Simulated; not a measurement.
# HBrCl (doublet): one geometry, many settings at distance Br1–H2 along a hydrogen transfer = 1.537 Å

Aim: run HBrCl (doublet) at one geometry under a spread of methods and options, and see what each costs and gives.

Method: the settings change from run to run; program: unnamed code, Gaussian basis.

15 further runs of the same task are left out: 14 that didn't finish, 1 set aside as unsound or not needed.

## Step 1: What is computed

The geometry derives from fragments relaxed apart (PBE0/def2-TZVP) and kept rigid, so it is no stationary point. A hydrogen atom is moved between rigid fragments. No spin-orbit coupling is included. The filled d shell of Br may be among the frozen orbitals whatever the setting's name suggests; the logs give the count.

3 atoms, charge 0, spin multiplicity 2.

Atoms are counted from 1 here; the program's logs count them from 0.

Bond lengths: Br1–H2 1.537 Å.

As a file:

```xyz
3
charge 0, multiplicity 2
Br    0.00000    0.00000   -1.57200
H     0.00000    0.00000   -0.03500
Cl    0.00000    0.00000    1.60700
```

## Step 2: CCSD on ROHF/cc-pVDZ

Input file in.yaml:

```yaml
crystal:
  periodic: [false, false, false]
  atoms:
    - {symbol: Br, position_ang: [0.000000, 0.000000, -1.572000]}
    - {symbol: H, position_ang: [0.000000, 0.000000, -0.035000]}
    - {symbol: Cl, position_ang: [0.000000, 0.000000, 1.607000]}
basis:
  gaussian: {orbitals: cc-pVDZ}
magnetization: {spin_polarized: false, initial_magnetization: 1}
hamiltonian: {pseudopotentials: {relativity: none}}
correlation: {method: ccsd, electrons: outside_noble_gas}
output: {forces: true}
```

The run is started by

```console
$ dft run in.yaml --threads 1 --pin off --events-out ev --progress --plain --max-ram 2393MiB
```

The program printed, cut to the lines that bear on the results:

```text
Functional definition: HF
  name "HF"
  cite "Fock, Z. Phys. 61, 126 (1930) doi:10.1007/BF01340294"
  parent pbe
[...]
559 factors; integrals over basis functions are off by at most 1.2e-3 eV
[...]
mean field -82515.92002814 eV, -3032.4041297347 hartree, gradient 2.6e-6 eV, S^2 0.750000; 10 other end points of the search recorded, 0 dependent functions left out
[...]
determinant -82515.92002814 eV, -3032.4041297347 hartree, with singles and doubles -82523.81737762 eV, -3032.6943519750 hartree
determinant -82515.74295319 eV, -3032.3976223504 hartree, with singles and doubles -82523.37925373 eV, -3032.6782512189 hartree
determinant -82515.17277429 eV, -3032.3766686623 hartree, with singles and doubles -82522.89716427 eV, -3032.6605347581 hartree
determinant -82514.27406957 eV, -3032.3436418731 hartree, with singles and doubles -82522.61204131 eV, -3032.6500566828 hartree
determinant -82515.92002814 eV, -3032.4041297347 hartree, with singles and doubles -82523.81740836 eV, -3032.6943531046 hartree
determinant -82515.74295319 eV, -3032.3976223504 hartree, with singles and doubles -82523.38905021 eV, -3032.6786112330 hartree
19 core orbitals not correlated: weight in the atoms' cores, before any rotation towards them, 1.000 or more for the frozen orbitals, at most 0.000 for the correlated occupied ones
reference -82515.92002814 eV, -3032.4041297347 hartree; 8, 7 occupied and 23, 24 virtual orbitals, 559 factors
second order -6.95943792 eV of doubles, -0.11646998 eV of singles
cycle   1  -7.89737658 eV  change    3.6e-6 eV  update   2.0e-6
[...]
cycle   4  -7.89737599 eV  change   -5.0e-7 eV  update   1.2e-7
[...]
Total energy: -82523.81740413 eV, -3032.6943529494 hartree
Atom 0 at     0.000000     0.000000    -1.572000 Å, force    -0.000000     0.000000     0.118709 eV/Å
Atom 1 at     0.000000     0.000000    -0.035000 Å, force     0.000000    -0.000000    -0.142905 eV/Å
Atom 2 at     0.000000     0.000000     1.607000 Å, force     0.000000    -0.000000     0.024196 eV/Å
Dipole moment:    -0.000000     0.000000     0.017783 e Å
```

It took 5.5 s on 1 thread of Intel Xeon 6975P-C, shared host.

From the report: correlation -7.8974 eV; T1 0.024; largest double amplitude 0.08.

## Step 3: NEVPT2(1,10)/def2-SVP

Input file in.yaml:

```yaml
crystal:
  periodic: [false, false, false]
  atoms:
    - {symbol: Br, position_ang: [0.000000, 0.000000, -1.572000]}
    - {symbol: H, position_ang: [0.000000, 0.000000, -0.035000]}
    - {symbol: Cl, position_ang: [0.000000, 0.000000, 1.607000]}
basis:
  gaussian: {orbitals: def2-SVP}
magnetization: {spin_polarized: false, initial_magnetization: 1}
hamiltonian: {pseudopotentials: {relativity: none}}
correlation: {method: sc_nevpt2, electrons: outside_noble_gas, active_space: {window: {electrons: 1, orbitals: 10}, states: [{multiplicity: 2, weights: [1, 0.5]}]}}
```

Same command.

The program printed, cut to the lines that bear on the results:

```text
Functional definition: HF
  name "HF"
  cite "Fock, Z. Phys. 61, 126 (1930) doi:10.1007/BF01340294"
  parent pbe
[...]
823 factors; integrals over basis functions are off by at most 2.1e-7 eV
[...]
mean field -82504.02545824 eV, -3031.9670123532 hartree, gradient 1.6e-6 eV, S^2 0.750000; 12 other end points of the search recorded, 0 dependent functions left out
reference -82504.02545824 eV, -3031.9670123532 hartree; 27, 26 occupied and 28, 29 virtual orbitals, 823 factors
state -82503.87391036 eV, -3031.9614430714 hartree
state -82492.93391229 eV, -3031.5594055576 hartree
state -82503.87391036 eV, -3031.9614430714 hartree; corrected -82510.85766370 eV, -3032.2180912729 hartree
state -82492.93391229 eV, -3031.5594055576 hartree; corrected -82500.83945724 eV, -3031.8499289762 hartree
WARN: 8 active orbitals are nearly empty or full. The corrections depend on them more than the energy does, and are more stable in an active space without them
Total energy: -82507.51826155 eV, -3032.0953705073 hartree
```

Wall time 6.5 s (1 thread of Intel Xeon 6975P-C, shared host).

From the report: 7 determinants; active occupations (of the averaged states) 0.67, 0.33, 0.00, 0.00, 0.00, 0.00, 0.00, 0.00, 0.00, 0.00. The report marks this result as in doubt.

## Step 4: CCSDT on ROHF/STO-3G

Input file in.yaml:

```yaml
crystal:
  periodic: [false, false, false]
  atoms:
    - {symbol: Br, position_ang: [0.000000, 0.000000, -1.572000]}
    - {symbol: H, position_ang: [0.000000, 0.000000, -0.035000]}
    - {symbol: Cl, position_ang: [0.000000, 0.000000, 1.607000]}
basis:
  gaussian: {orbitals: STO-3G}
magnetization: {spin_polarized: false, initial_magnetization: 1}
correlation: {method: ccsdt, electrons: all}
output: {forces: true}
```

Launched as before.

The program printed, cut to the lines that bear on the results:

```text
Functional definition: HF
  name "HF"
  cite "Fock, Z. Phys. 61, 126 (1930) doi:10.1007/BF01340294"
  parent pbe
[...]
353 factors; integrals over basis functions are off by at most 6.6e-8 eV
[...]
mean field -81627.19377357 eV, -2999.7440422795 hartree, gradient 4.8e-6 eV, S^2 0.750000; 12 other end points of the search recorded, 0 dependent functions left out
[...]
determinant -81627.19377357 eV, -2999.7440422795 hartree, with singles and doubles -81628.04060057 eV, -2999.7751625977 hartree
determinant -81626.65536275 eV, -2999.7242560470 hartree, with singles and doubles -81627.21699831 eV, -2999.7448957731 hartree
determinant -81626.35579172 eV, -2999.7132470147 hartree, with singles and doubles -81626.88693661 eV, -2999.7327662293 hartree
determinant -81625.63152347 eV, -2999.6866306474 hartree, with singles and doubles -81626.77268763 eV, -2999.7285676568 hartree
reference -81627.19377357 eV, -2999.7440422795 hartree; 27, 26 occupied and 1, 2 virtual orbitals, 353 factors
second order -0.48035411 eV of doubles, -0.06589278 eV of singles
cycle   1  -0.72066374 eV  change   -1.7e-1 eV  update   4.3e-2
[...]
cycle  13  -0.84979023 eV  change    2.1e-8 eV  update   2.4e-7
[...]
Total energy: -81628.04356380 eV, -2999.7752714945 hartree
Atom 0 at     0.000000     0.000000    -1.572000 Å, force     0.000000     0.000000    -0.248457 eV/Å
Atom 1 at     0.000000     0.000000    -0.035000 Å, force     0.000000    -0.000000    -0.310842 eV/Å
Atom 2 at     0.000000     0.000000     1.607000 Å, force    -0.000000     0.000000     0.559299 eV/Å
Dipole moment:     0.000000     0.000000    -0.029340 e Å
```

Run time: 6.5 s. Hardware: 1 thread of Intel Xeon 6975P-C, shared host.

From the report: correlation -0.8498 eV; T1 0.010; largest double amplitude 0.11.

## Step 5: BCCD(T) on ROHF/cc-pVDZ

in.yaml: that of step 4 with these lines changed.

```diff
@@ -7,5 +7,6 @@
 basis:
-  gaussian: {orbitals: STO-3G}
+  gaussian: {orbitals: cc-pVDZ}
 magnetization: {spin_polarized: false, initial_magnetization: 1}
-correlation: {method: ccsdt, electrons: all}
-output: {forces: true}
+hamiltonian: {pseudopotentials: {relativity: scalar}}
+correlation: {method: bccd_t, electrons: valence}
+scf: {lower_state_search: light}
```

Launched as before.

The program printed, cut to the lines that bear on the results:

```text
Functional definition: HF
  name "HF"
  cite "Fock, Z. Phys. 61, 126 (1930) doi:10.1007/BF01340294"
  parent pbe
[...]
558 factors; integrals over basis functions are off by at most 1.2e-3 eV
[...]
mean field -83220.70094135 eV, -3058.3043505776 hartree, gradient 2.8e-6 eV, S^2 0.750000; 11 other end points of the search recorded, 0 dependent functions left out
[...]
determinant -83220.70094135 eV, -3058.3043505776 hartree, with singles and doubles -83228.90792894 eV, -3058.6059518084 hartree
determinant -83220.53298964 eV, -3058.2981784661 hartree, with singles and doubles -83228.47708264 eV, -3058.5901184990 hartree
determinant -83219.97471903 eV, -3058.2776623996 hartree, with singles and doubles -83227.99459377 eV, -3058.5723873603 hartree
determinant -83219.06734640 eV, -3058.2443170705 hartree, with singles and doubles -83227.70513491 eV, -3058.5617499431 hartree
determinant -83220.70094135 eV, -3058.3043505776 hartree, with singles and doubles -83228.90782312 eV, -3058.6059479199 hartree
determinant -83220.53298964 eV, -3058.2981784661 hartree, with singles and doubles -83228.48740398 eV, -3058.5904978011 hartree
14 core orbitals not correlated: weight in the atoms' cores, before any rotation towards them, 1.000 or more for the frozen orbitals, at most 0.000 for the correlated occupied ones
reference -83220.70094135 eV, -3058.3043505776 hartree; 13, 12 occupied and 23, 24 virtual orbitals, 558 factors
second order -7.31510030 eV of doubles, -0.11758824 eV of singles
cycle   1  -8.21156977 eV  change   -4.7e-3 eV  update   9.4e-3
[...]
cycle   8  -8.20648813 eV  change   -8.8e-6 eV  update   1.6e-5
perturbative correction -0.15234025 eV, -0.0055984009 hartree
Total energy: -83229.05976973 eV, -3058.6115318547 hartree
Relativity: scalar
```

Wall time 7.5 s (1 thread of Intel Xeon 6975P-C, shared host).

From the report: correlation -8.3588 eV; largest double amplitude 0.08.

## Step 6: The runs in one table

 † marks a result that the program doubts.

```tsv
level	correlated	functions	energy (eV)	time
CCSD on ROHF/cc-pVDZ	outside noble gas	50	-82523.8174	5.5 s
NEVPT2(1,10)/def2-SVP (mean of several states) †	outside noble gas	55	-82507.5183	6.5 s
CCSDT on ROHF/STO-3G	all	28	-81628.0436	6.5 s
BCCD(T) on ROHF/cc-pVDZ (relativity set)	valence	50	-83229.0598	7.5 s
```

## Step 7: Results

| quantity | value |
| --- | --- |
| runs | 4 |
| quickest | CCSD on ROHF/cc-pVDZ, 5.5 s |
| slowest | BCCD(T) on ROHF/cc-pVDZ (relativity set), 7.5 s |

Total energies in different bases, with other cores or another treatment of relativity can't be set against each other. The times lie within a factor of two.
